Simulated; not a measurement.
# Ti2O: Se on a O site, part 2 of 3

Aim: put Se on a O site into a supercell of Ti2O, relax it, and see where its spin, its levels and any extra charge sit.

DFT PBE, scalar-relativistic, plane waves, PAW. The steps go on from the part before.

## Step 4: The neutral defect

input.yaml reads:

```yaml
crystal:
  lattice:
    - [8.7582, 0.0, 0.0]
    - [-4.3791, 7.584824, 0.0]
    - [0.0, 0.0, 9.426]
  atoms:
    - { symbol: Ti, position: [0.24321641, 0.1213292822, 0.147909779], spin: 0.2 }
    - { symbol: Ti, position: [0.2227815147, 0.1110681849, 0.6304540326] }
    - { symbol: Ti, position: [0.2219977214, 0.4439943642, 0.1327457509] }
    - { symbol: Ti, position: [0.2238423153, 0.4476868547, 0.629005873] }
    - { symbol: Ti, position: [0.2220232461, 0.7773749251, 0.132761718] }
    - { symbol: Ti, position: [0.2238530051, 0.7755777428, 0.6289870221] }
    - { symbol: Ti, position: [0.5567013652, 0.1133776231, 0.1349014051] }
    - { symbol: Ti, position: [0.5544885246, 0.1089443419, 0.6372255985] }
    - { symbol: Ti, position: [0.556699326, 0.4427116619, 0.1349003734] }
    - { symbol: Ti, position: [0.5545190034, 0.4449473219, 0.6372136958] }
    - { symbol: Ti, position: [0.5553934375, 0.7773896098, 0.1327451645] }
    - { symbol: Ti, position: [0.5517379953, 0.7756007081, 0.6289842833] }
    - { symbol: Ti, position: [0.8781037966, 0.1212989727, 0.1479362777], spin: 0.2 }
    - { symbol: Ti, position: [0.8883317907, 0.1110834011, 0.6304307612] }
    - { symbol: Ti, position: [0.886052223, 0.4427253381, 0.1349330068] }
    - { symbol: Ti, position: [0.8904639713, 0.4448943571, 0.6372050716] }
    - { symbol: Ti, position: [0.8780892947, 0.7561786565, 0.1479479398], spin: 0.2 }
    - { symbol: Ti, position: [0.8883790613, 0.776679864, 0.6304111647] }
    - { symbol: Ti, position: [0.1112898611, 0.2225524308, 0.3698756092] }
    - { symbol: Ti, position: [0.1214988145, 0.243016636, 0.852298042], spin: 0.2 }
    - { symbol: Ti, position: [0.1091956456, 0.5542898721, 0.3630468323] }
    - { symbol: Ti, position: [0.113580693, 0.556501045, 0.8653295842] }
    - { symbol: Ti, position: [0.1112980288, 0.8881358207, 0.3698112832] }
    - { symbol: Ti, position: [0.1215435254, 0.8778941061, 0.8523498089], spin: 0.2 }
    - { symbol: Ti, position: [0.4478809821, 0.2236177551, 0.3712487268] }
    - { symbol: Ti, position: [0.444265205, 0.221842796, 0.8675181434] }
    - { symbol: Ti, position: [0.4451384321, 0.5542853367, 0.3630365558] }
    - { symbol: Ti, position: [0.4429220693, 0.5564909718, 0.8653184822] }
    - { symbol: Ti, position: [0.4451948164, 0.8902733872, 0.3630315731] }
    - { symbol: Ti, position: [0.4429229256, 0.885840847, 0.8653568446] }
    - { symbol: Ti, position: [0.7758139825, 0.2236563658, 0.371247245] }
    - { symbol: Ti, position: [0.7776193583, 0.2218332709, 0.8675349096] }
    - { symbol: Ti, position: [0.7757813832, 0.5515380283, 0.3712672131] }
    - { symbol: Ti, position: [0.7776269689, 0.5551879273, 0.8675103335] }
    - { symbol: Ti, position: [0.7769023231, 0.8881628282, 0.3698621273] }
    - { symbol: Ti, position: [0.7563793758, 0.8778818791, 0.8523159522], spin: 0.2 }
    - { symbol: Se, position: [-0.0002065024, -0.0004107226, 0.0001210967], spin: 0.2 }
    - { symbol: O, position: [-0.0001531068, -0.0003916972, 0.5001462266] }
    - { symbol: O, position: [-0.0001793036, 0.335955847, 0.0001147105] }
    - { symbol: O, position: [-0.0001775572, 0.3347054358, 0.5001368895] }
    - { symbol: O, position: [-0.0001884107, 0.6632575924, 0.0001395655] }
    - { symbol: O, position: [-0.00017407, 0.6645165123, 0.50011762] }
    - { symbol: O, position: [0.3361585483, -0.000375847, 0.0001394191] }
    - { symbol: O, position: [0.3349034992, -0.0003940738, 0.5001152023] }
    - { symbol: O, position: [0.3361529154, 0.33595933, 0.0001171988] }
    - { symbol: O, position: [0.3349347279, 0.3347065245, 0.500152746] }
    - { symbol: O, position: [0.3331518923, 0.666258735, 0.0002828616] }
    - { symbol: O, position: [0.3331503475, 0.6662766676, 0.4945420338] }
    - { symbol: O, position: [0.6634743819, -0.0004128538, 0.0001256661] }
    - { symbol: O, position: [0.6647496877, -0.0003649518, 0.5001328816] }
    - { symbol: O, position: [0.6665027462, 0.3329541077, -2.31111e-05] }
    - { symbol: O, position: [0.6664749389, 0.3329318739, 0.5057061142] }
    - { symbol: O, position: [0.663470399, 0.6632613551, 0.0001304632] }
    - { symbol: O, position: [0.6647197903, 0.6645187545, 0.5001293617] }
magnetization:
  spin_polarized: true
basis:
  ecutwfc: 420
  fft_grid_basis: typed
kpoints:
  mp_grid: { grid: [3, 3, 1] }
hamiltonian:
  xc: pbe
  pseudopotentials: { kind: paw }
scf:
  occupations: { method: gaussian, width: 0.05 }
output:
  forces: true
  stress: false
  eigenvalues: true
  bader: true
  write_density: true
  volumetric_format: npy
  populations: true
```

Command:

```bash
> dft run input.yaml --threads 8 --pin off --max-ram 16384MiB --backend cpu --events-out ev --progress --plain --runs-dir out
```

What it wrote:

```text
Warning: RAYON_NUM_THREADS=8 ignored (pool sized by the plan → 8); use --threads N
[... 10 set-up lines as earlier in the session ...]
Crystal: 54 atoms, lattice volume = 626.164 Å³
Basis set: ecut = 420 eV, 12253 PW (Γ), exchange–correlation on 120×120×128 points (8 copies of the dense FFT grid, shifted against one another)
Bands: 331, of which v1, the nominal top of the filled ones, is band 275 counted from 1 (274 counted from 0)
[... 2 set-up lines as earlier in the session ...]
Magnetic group: BNS 1.1 (UNI 1), of the structure as read, at distance tolerance 8.6e-5 Å
k-points: 5 of 9 (time reversal used)
[... 7 set-up lines as earlier in the session ...]
Initial density: superposition of atomic densities (chi_scale 0.1, normalization cell, long waves kept (reshape's long-wave potential 0.05 eV rms))
Starting moments: Σ|m| = 1.4 μB on 7 of 54 sites
[... 2 set-up lines as earlier in the session ...]
SCF iter   1: F=—  HF=-105218.147031 eV  |F-HF|=—  |Δ(HF+E_count)|=         —  Δρ=8.67e-2 (↑8.65e-2 ↓8.67e-2)  dr2=3.76e2  dr2_m=1.04e-1  M=0.026 μB ∫|m|=0.217 μB  β_m=0.30  ethr=3.10e-3  ⟨swp⟩=5.0  Hψ=13460  notcnv=0
Mixer restart at iter 1: flushing history
preconditioner: auto → Resta (q_TF=auto, 2.670 Å⁻¹)  ε∞=13.5  [insulator: Δε(μ)=0.090 eV  Ē_g=6.668 eV  σ=0.050 eV  W_gap=0.75  n_scr=212 (ndim 8)  ℏωp=23.6 eV  f_vac=0.000  D(μ)=13.54/eV (n_scr^D=82)  ε∞_Penn≈13.5]
spin=Collinear: Resta preconditioning applied to the charge; magnetization (m = ρ↑ − ρ↓) channel mixes plain (no charge-response kernel on spin).
SCF iter   2: F=—  HF=-105172.954796 eV  |F-HF|=—  |Δ(HF+E_count)|=    4.52e1  Δρ=3.09e-2 (↑3.04e-2 ↓3.09e-2)  dr2=9.34e1  dr2_m=5.17e-2  M=0.034 μB ∫|m|=0.200 μB  β_m=0.37  ethr=3.10e-3  ⟨swp⟩=3.8  Hψ=6264  notcnv=0  defer=446
[... 1 line left out ...]
spin=Collinear: Kerker preconditioning applied to the charge; magnetization (m = ρ↑ − ρ↓) channel mixes plain (no charge-response kernel on spin).
[... 13 lines left out ...]
SCF iter  16: F=—  HF=-105150.812272 eV  |F-HF|=—  |Δ(HF+E_count)|=   2.45e-7  Δρ=2.27e-6 (↑2.27e-6 ↓2.25e-6)  dr2=3.39e-7  dr2_m=1.57e-11  M=-0.000 μB ∫|m|=0.000 μB  β_m=0.62  ethr=4.28e-10  ⟨swp⟩=2.0  Hψ=3892  notcnv=0  defer=466
SCF iter  17: F=—  HF=-105150.812272 eV  |F-HF|=—  |Δ(HF+E_count)|=   2.55e-8  Δρ=1.65e-6 (↑1.65e-6 ↓1.63e-6)  dr2=2.21e-7  dr2_m=3.85e-12  M=-0.000 μB ∫|m|=0.000 μB  β_m=0.58  ethr=6.17e-11  ⟨swp⟩=2.0  Hψ=4095  notcnv=0  defer=466
SCF iter  18: F=-105150.812272 eV  HF=-105150.812272 eV  |F-HF|=4.71e-8  |Δ(HF+E_count)|=   1.30e-8  Δρ=9.17e-7 (↑9.17e-7 ↓9.11e-7)  dr2=5.51e-8  dr2_m=1.53e-12  M=-0.000 μB ∫|m|=0.000 μB  ethr=1.82e-11  ⟨swp⟩=15.0  Hψ=16248  notcnv=0
SCF 1 converged in 18 iterations: F = -105150.812272 eV  dr2 = 5.51e-8
WARN: the starting moments were not kept: the SCF closed with an absolute magnetisation of 5.1e-6 μB, where they sum to 1.4 μB in size (7 sites). That is at most 0.1 of that sum. Measured as dr2_m measures the in/out step, that magnetisation stands 3.2e-13 eV from none, at or under the dr2_threshold of 1.0e-7 eV: it is no larger than a step whose dr2_m would equal this threshold. The system may hold no moment; this SCF shows only that its start led to no more than that. To try another start: raise the starting moments (crystal.atoms[].spin, magnetization.per_species, magnetization.initial_magnetization, or on a non-collinear deck that types none of these the spinor_matrix: blocks that start its atoms; where the total moment is fixed, keep their sum and leave initial_magnetization as it is; typed ones take the place of any that the run laid by itself, positive ones on a crystal's lanthanoids without a Hubbard term where scf.initial_density.shell_occupations: [] is typed) or, if the notice of its spin-set hold's release reads "site moments contracting" or "site moments show no strong build", lengthen the hold (scf.mixing.spin_hold: { on: { confirm: 4 } }). Each may lead to a state that holds a moment. A second SCF, from the converged charge density, with the starting moments and any scf.initial_density.shell_occupations laid on it anew, would have followed, and was not run: the deck does not ask for one (magnetization.retry_lost_moments is false, the default). To let it run, set magnetization.retry_lost_moments: true and run the deck again, where that key's refused combinations let it; where memory then withholds it, that run's warning says so.
SCF converged after 18 iterations
Magnetization: -0.0000 μB (275.0000 up, 275.0000 down)
Absolute magnetization: 0.0000 μB (∫|ρ↑−ρ↓|, with the PAW one-centre terms)
Spin contamination: 0.0000 ħ² per cell (⟨S²⟩ above its minimum at these occupations)
Per-site moments (μB) at R_I (Å): [(-1.0082718229859652e-9, 0.8853458988954366), (-7.517105032003769e-8, 0.8621037801867942), (-3.864294026311372e-8, 0.8653689103304509), (5.8118540387634264e-8, 0.860860312644281), (-7.337607487992267e-8, 0.8653567303445988), (6.4990185087515e-8, 0.8608371709654732), (-1.199623044996648e-7, 0.8644007874423006), (1.1807268695612428e-7, 0.8675399987294168), (-1.1322928639575286e-7, 0.8643597712350897), (1.3488663395068778e-7, 0.8674718938153422), (-5.554198329598176e-8, 0.8653101451961852), (7.07715000385161e-8, 0.8608039396987304), (-7.193523304359249e-9, 0.8854084256827272), (-6.44121797476356e-8, 0.8621913143009701), (-1.1331264039289856e-7, 0.8644081985026932), (1.496191970245026e-7, 0.8674967370385861), (-1.0647347060344365e-8, 0.8853997341469974), (-7.223400122742727e-8, 0.8619901958443625), (-5.8335968047929806e-8, 0.8620428971027774), (2.021264341037422e-8, 0.8853891664454524), (1.0094970297808026e-7, 0.8674013524734777), (-1.308542156536103e-7, 0.8644555096747533), (-5.408877449848769e-8, 0.8621379452117754), (4.060945121675257e-9, 0.8853266704897211), (7.152552631874137e-8, 0.8608553621390314), (-7.114702683904537e-8, 0.86529184520892), (1.2958199083362361e-7, 0.8674873663390794), (-1.1948583997511445e-7, 0.8643990163818505), (1.3717068309144247e-7, 0.8675425546438472), (-1.3438363639180787e-7, 0.8644183240125747), (4.6796590675118525e-8, 0.8609100597981806), (-6.190265888800754e-8, 0.8652528122227168), (5.254437610371232e-8, 0.8608420474534192), (-7.209509301081096e-8, 0.8653005805928742), (-4.197187651076274e-8, 0.8620748006360492), (2.3365681302676225e-8, 0.8853613509215019), (-9.397532128864431e-8, 0.9540709064169144), (-2.803304297955836e-9, 0.8619901958443625), (-1.017754114433532e-8, 0.8655499534595879), (-9.115799038644251e-9, 0.8615948751198377), (-1.1654309620114967e-8, 0.8656224637915759), (-8.890753560042487e-9, 0.8616138742248513), (-1.3891551789844478e-8, 0.8656886335047935), (-1.091599249895792e-8, 0.8615687499055562), (-1.1319531376782482e-8, 0.865636695817383), (-1.1386175280753333e-8, 0.8616931984191153), (9.806295848574018e-9, 0.8643990163818505), (-1.60201281071781e-8, 0.8608039396987304), (-1.1683576818755463e-8, 0.8656321691967702), (-1.322851820748907e-8, 0.8615923055763394), (7.361270193901717e-9, 0.8643597712350897), (-1.6405561540634307e-8, 0.8608420474534192), (-9.555257997610346e-9, 0.8656406955423553), (-8.246274075512866e-9, 0.8616363788445773)]
Free energy (F): -105150.812272 eV
Harris-Foulkes:  -105150.812272 eV  (|F-HF|=4.71e-8)
Internal energy: -105150.796967 eV  (E = F + TS)
E sigma→0 (E₀):  -105150.804620 eV
Entropy (-TS):   -0.015305 eV (-0.283 meV/atom)
Fermi energy:    16.348705 eV
--- Per-component energies (eV) ---
  E_band       = -4402.836053
  E_kinetic    = 13069.216826
  E_local      = -32056.227832  (includes V_loc(G=0)·N_el)
  E_nonlocal   = 496.062787
  E_hartree    = 13407.402298
  E_xc         = -4932.936992
  E_vxc        = -6179.944606  (∫ρ·V_xc dr)
  E_paw        = -42320.722217  (= ΣΔE_a)
  E_vpaw       = -6546.787597  (= ΣTr[D̂ρ^β])
  E_aug_tail   = 0.044417  (compensation charges beyond the density's cutoff)
  E_ewald      = -52813.636254
  E_smearing   = -0.015305  (= −TS)
  E_closure    = -0.000000  (closes the sum)
  Σ components = -105150.812272   (vs F -105150.812272, Δ=0.00e0)
--- Forces (eV/Å), atoms counted from 1 ---
  atom   1  Ti     0.01204709     0.00494069     0.00547939
  atom   2  Ti     0.00401583     0.00602784    -0.00167183
  atom   3  Ti     0.00114569    -0.01391640    -0.00314772
  atom   4  Ti     0.00328893     0.00392119    -0.00545205
  atom   5  Ti    -0.01390215     0.01037981    -0.00577867
  atom   6  Ti     0.00378261    -0.00330152    -0.00202418
  atom   7  Ti    -0.00014017    -0.00501609     0.00855593
  atom   8  Ti    -0.00034006     0.00947407    -0.00427498
  atom   9  Ti    -0.00426321     0.00292351     0.00956671
  atom  10  Ti     0.00515024    -0.00372099    -0.00349788
  atom  11  Ti     0.01407586     0.00762809    -0.00322380
  atom  12  Ti    -0.00120353    -0.00524268    -0.00271052
  atom  13  Ti    -0.01060651     0.00637257     0.00350676
  atom  14  Ti    -0.00323458     0.00264395    -0.00009448
  atom  15  Ti     0.00350593     0.00176549     0.00637130
  atom  16  Ti    -0.00875988    -0.00043271    -0.00241749
  atom  17  Ti     0.00053674    -0.01046650     0.00113772
  atom  18  Ti    -0.00209118    -0.00885883     0.00298605
  atom  19  Ti     0.00219340     0.00701022    -0.00473376
  atom  20  Ti     0.00207681     0.01077744     0.00186967
  atom  21  Ti     0.00484376     0.00400740     0.00361911
  atom  22  Ti    -0.00214223    -0.00228327    -0.00659379
  atom  23  Ti     0.00592733    -0.00344212     0.00067215
  atom  24  Ti     0.00896275    -0.00453465    -0.00451516
  atom  25  Ti     0.00346214     0.00505748     0.00328765
  atom  26  Ti    -0.01546705    -0.00910322     0.00350619
  atom  27  Ti    -0.00437166     0.00306067     0.00404180
  atom  28  Ti     0.00458147    -0.00219181    -0.00586766
  atom  29  Ti    -0.00283365    -0.00821888     0.00518075
  atom  30  Ti     0.00107239     0.00422264    -0.00900100
  atom  31  Ti    -0.00672481     0.00245517     0.00503906
  atom  32  Ti     0.01336837    -0.01029664     0.00120353
  atom  33  Ti    -0.00030434    -0.00452756     0.00297554
  atom  34  Ti    -0.00206647     0.01672383     0.00322897
  atom  35  Ti    -0.00599762    -0.00642825    -0.00302878
  atom  36  Ti    -0.00938841    -0.00539510    -0.00289481
  atom  37  Se    -0.00010204     0.00073875    -0.00112334
  atom  38  O     -0.00092214     0.00083846    -0.00035763
  atom  39  O      0.00053361    -0.00123359     0.00169211
  atom  40  O     -0.00007222     0.00003428    -0.00064512
  atom  41  O      0.00012339     0.00141441     0.00026805
  atom  42  O      0.00057858    -0.00071617     0.00082479
  atom  43  O     -0.00053537    -0.00146435    -0.00005398
  atom  44  O      0.00208041     0.00003417     0.00084621
  atom  45  O     -0.00060107    -0.00137260    -0.00045870
  atom  46  O     -0.00064801    -0.00059329    -0.00161284
  atom  47  O     -0.00103183    -0.00018611    -0.00156993
  atom  48  O      0.00042512     0.00050869     0.00744230
  atom  49  O      0.00005770     0.00125537     0.00057183
  atom  50  O     -0.00170012    -0.00072307    -0.00046896
  atom  51  O     -0.00019496    -0.00009562     0.00171990
  atom  52  O      0.00079370    -0.00055454    -0.00757126
  atom  53  O      0.00048748     0.00018200    -0.00096507
  atom  54  O      0.00052851    -0.00008089     0.00015337
  max |Σ_I F_I| component: 8.56e-6 eV/Å
--- Band table (eV; the first three rows and the last of 10) ---
[... 4 lines left out ...]
--- Löwdin populations: 54 sites ---
  site symbol       q [e]    m [muB]
     0     Ti     11.6552    -0.0000
     1     Ti     11.5378    -0.0000
     2     Ti     11.5188    -0.0000
     3     Ti     11.5357     0.0000
     4     Ti     11.5189    -0.0000
     5     Ti     11.5356     0.0000
     6     Ti     11.5371    -0.0000
     7     Ti     11.5358     0.0000
     8     Ti     11.5371    -0.0000
     9     Ti     11.5356     0.0000
    10     Ti     11.5188    -0.0000
    11     Ti     11.5357     0.0000
    12     Ti     11.6552    -0.0000
    13     Ti     11.5380    -0.0000
    14     Ti     11.5372    -0.0000
    15     Ti     11.5357     0.0000
    16     Ti     11.6552    -0.0000
    17     Ti     11.5378    -0.0000
    18     Ti     11.5378    -0.0000
    19     Ti     11.6552     0.0000
    20     Ti     11.5358     0.0000
    21     Ti     11.5371    -0.0000
    22     Ti     11.5379    -0.0000
    23     Ti     11.6552     0.0000
    24     Ti     11.5356     0.0000
    25     Ti     11.5189    -0.0000
    26     Ti     11.5357     0.0000
    27     Ti     11.5371    -0.0000
    28     Ti     11.5358     0.0000
    29     Ti     11.5371    -0.0000
    30     Ti     11.5357     0.0000
    31     Ti     11.5188    -0.0000
    32     Ti     11.5356     0.0000
    33     Ti     11.5189    -0.0000
    34     Ti     11.5379    -0.0000
    35     Ti     11.6552     0.0000
    36     Se     16.0189    -0.0000
    37      O      6.6773    -0.0000
    38      O      6.6942    -0.0000
    39      O      6.6781    -0.0000
    40      O      6.6942    -0.0000
    41      O      6.6782    -0.0000
    42      O      6.6941    -0.0000
    43      O      6.6782    -0.0000
    44      O      6.6942    -0.0000
    45      O      6.6782    -0.0000
    46      O      6.6778     0.0000
    47      O      6.6796    -0.0000
    48      O      6.6942    -0.0000
    49      O      6.6781    -0.0000
    50      O      6.6777     0.0000
    51      O      6.6797    -0.0000
    52      O      6.6942    -0.0000
    53      O      6.6782    -0.0000
  spilling = 0.008059 (of n_electrons = 550.000000)
--- Bader charges: 54 sites ---
  site symbol  charge [e]  shift [e]    m [muB]
     0     Ti      0.3600     0.0003     0.0000
     1     Ti      0.7608     0.0000     0.0000
     2     Ti      0.7285     0.0001     0.0000
     3     Ti      0.9111     0.0000     0.0000
     4     Ti      0.7282     0.0001     0.0000
     5     Ti      0.9117     0.0000     0.0000
     6     Ti      0.7370     0.0001     0.0000
     7     Ti      0.7007     0.0001     0.0000
     8     Ti      0.7369     0.0001     0.0000
     9     Ti      0.7012     0.0001     0.0000
    10     Ti      0.7285     0.0001     0.0000
    11     Ti      0.9114     0.0000     0.0000
    12     Ti      0.3597     0.0003     0.0000
    13     Ti      0.7607     0.0000     0.0000
    14     Ti      0.7366     0.0001     0.0000
    15     Ti      0.7010     0.0001     0.0000
    16     Ti      0.3596     0.0003     0.0000
    17     Ti      0.7613     0.0000     0.0000
    18     Ti      0.7615     0.0000     0.0000
    19     Ti      0.3596     0.0003     0.0000
    20     Ti      0.7010     0.0001     0.0000
    21     Ti      0.7367     0.0001     0.0000
    22     Ti      0.7607     0.0000     0.0000
    23     Ti      0.3598     0.0003     0.0000
    24     Ti      0.9114     0.0000     0.0000
    25     Ti      0.7283     0.0001     0.0000
    26     Ti      0.7008     0.0001     0.0000
    27     Ti      0.7366     0.0001     0.0000
    28     Ti      0.7006     0.0001     0.0000
    29     Ti      0.7372     0.0001     0.0000
    30     Ti      0.9111     0.0000     0.0000
    31     Ti      0.7288     0.0000     0.0000
    32     Ti      0.9116     0.0000     0.0000
    33     Ti      0.7282     0.0001     0.0000
    34     Ti      0.7612     0.0000     0.0000
    35     Ti      0.3598     0.0003     0.0000
    36     Se     -1.2314     0.0007     0.0000
    37      O     -1.4288     0.0000     0.0000
    38      O     -1.3974     0.0003     0.0000
    39      O     -1.4147     0.0001     0.0000
    40      O     -1.3974     0.0003     0.0000
    41      O     -1.4147     0.0001     0.0000
    42      O     -1.3975     0.0003     0.0000
    43      O     -1.4146     0.0001     0.0000
    44      O     -1.3974     0.0003     0.0000
    45      O     -1.4146     0.0001     0.0000
    46      O     -1.4138     0.0001     0.0000
    47      O     -1.4148     0.0001     0.0000
    48      O     -1.3974     0.0003     0.0000
    49      O     -1.4147     0.0001     0.0000
    50      O     -1.4139     0.0001     0.0000
    51      O     -1.4147     0.0001     0.0000
    52      O     -1.3974     0.0003     0.0000
    53      O     -1.4147     0.0001     0.0000
  estimated error of the sums over rays = 8.2e-4 e
```

It took 7.1 min on 8 threads of Arm Neoverse N1, shared host; peak memory 7.7 GiB.

Density of the defect cell less that of the perfect one in a lattice plane of the grid's cell (edges 8.76 and 8.76 Å, at 0.000 of the third edge), which holds Se and O.

Ten even steps from ' ' (-0.35 e/Å³) to '@' (35.38 e/Å³):
```
..                                            ..
                                                
                                                
                                                
                                                
                                                
                                                
                                                
                                                
                                                
                                                
                                                
                                                
                                                
                                                
                                                
                                                
                                                
....                                            
@@--                                          --
```
Columns run along the first of these edges and rows up along the second, over one cell in 24 and 20 even steps from the bottom left corner. Atoms in the plane (fractional): Se at (1.00, 1.00), O at (1.00, 0.34), O at (1.00, 0.66), O at (0.34, 1.00), O at (0.34, 0.34), O at (0.33, 0.67), O at (0.66, 1.00), O at (0.67, 0.33), O at (0.66, 0.66).

(Part 2 of 3 ends here.)
